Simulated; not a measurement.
# The first electron to leave Bi⁺

Bi⁺ stands in [Hg] 6p2. From which sub-shell is an electron easiest to take? Each removal is a run of its own. The parent's configuration is the lowest that an earlier search found at this level.

The numbers are computed with a radial shooting solver on a logarithmic mesh, Libxc functionals (scalar-relativistic Kohn-Sham, PBE, spin-polarised, spherical densities, finite nucleus; open shells are filled with parallel spins first), except any that are marked as measured or tabulated.

1 further run of the same task is left out (set aside as unsound or not needed).

### Step 1. The atom as given

| Quantity | Value |
| --- | --- |
| element | bismuth (Z = 83) |
| charge | +1 |
| electrons | 82 |
| configuration | [Hg] 6p2 |
| nuclear rms radius | 5.5211 fm |

Outer shells as boxes (Hund's rule):

Bi⁺
```
[Hg] core
6p [↑ ][↑ ][  ]
```

### Step 2. The parent, Bi⁺

From an earlier run at this level the parent has E = -21524.005499 hartree and these outer levels (eV):

```csv
level,occupation,energy (eV)
5p up,3,-103.95
5p down,3,-103.88
5d up,5,-35.229
5d down,5,-34.968
6s up,1,-22.603
6s down,1,-21.348
6p up,2,-12.038
6p down,0,-10.575
```

### Step 3. Remove 6p: [Hg] 6p1

The run's settings:

```text
Z 83
configuration [Hg] 6p1
relativity scalar-relativistic
functional pbe,pbe
spin polarised
nucleus finite rms 5.5211 fm
c 137.035999084
```

### Step 4. Remove 6s: [Xe] 4f14 5d10 6s1 6p2

Settings, as their differences from step 3:

```diff
@@ -1,3 +1,3 @@
 Z 83
-configuration [Hg] 6p1
+configuration [Xe] 4f14 5d10 6s1 6p2
 relativity scalar-relativistic
```

### Step 5. Remove 5d: [Xe] 4f14 5d9 6s2 6p2

The run's settings:

```text
Z 83
configuration [Xe] 4f14 5d9 6s2 6p2
relativity scalar-relativistic
functional pbe,pbe
spin polarised
nucleus finite rms 5.5211 fm
c 137.035999084
```

### Step 6. Remove 5p: [Kr] 4d10 4f14 5s2 5p5 5d10 6s2 6p2

The run's settings:

```text
Z 83
configuration [Kr] 4d10 4f14 5s2 5p5 5d10 6s2 6p2
relativity scalar-relativistic
functional pbe,pbe
spin polarised
nucleus finite rms 5.5211 fm
c 137.035999084
```

Before running it: what results should come out? Wanted: for each run, case; final configuration; Δ-SCF; −ε of the level emptied.

**Answer**, as computed:

| case | final configuration | Δ-SCF (eV) | −ε of the level emptied (eV) |
| --- | --- | --- | --- |
| remove 6p | [Hg] 6p1 | 15.762 | 12.038 |
| remove 6s | [Xe] 4f14 5d10 6s1 6p2 | 25.812 | 21.348 |
| remove 5d | [Xe] 4f14 5d9 6s2 6p2 | 41.757 | 34.968 |
| remove 5p | [Kr] 4d10 4f14 5s2 5p5 5d10 6s2 6p2 | 111.77 | 103.88 |

What this shows: The 6p electron leaves first, at 15.762 eV; the next cheapest, 6s, costs 25.812 eV. 6p is also the highest occupied level of the parent. NIST lists 16.703 eV (measured), between the same two configurations. Open shells are spherical and high-spin; term and fine-structure splittings are not resolved. Spin-orbit splitting is averaged out at the scalar-relativistic level.

**Sources of the measured values.**

From NIST: ionisation energy of Bi⁺ 16.703 ± 0.004 eV.

Cost: 5 timed runs behind this took 0.22 to 0.23 s of wall time each (median 0.22 s), on one thread (processor not recorded).
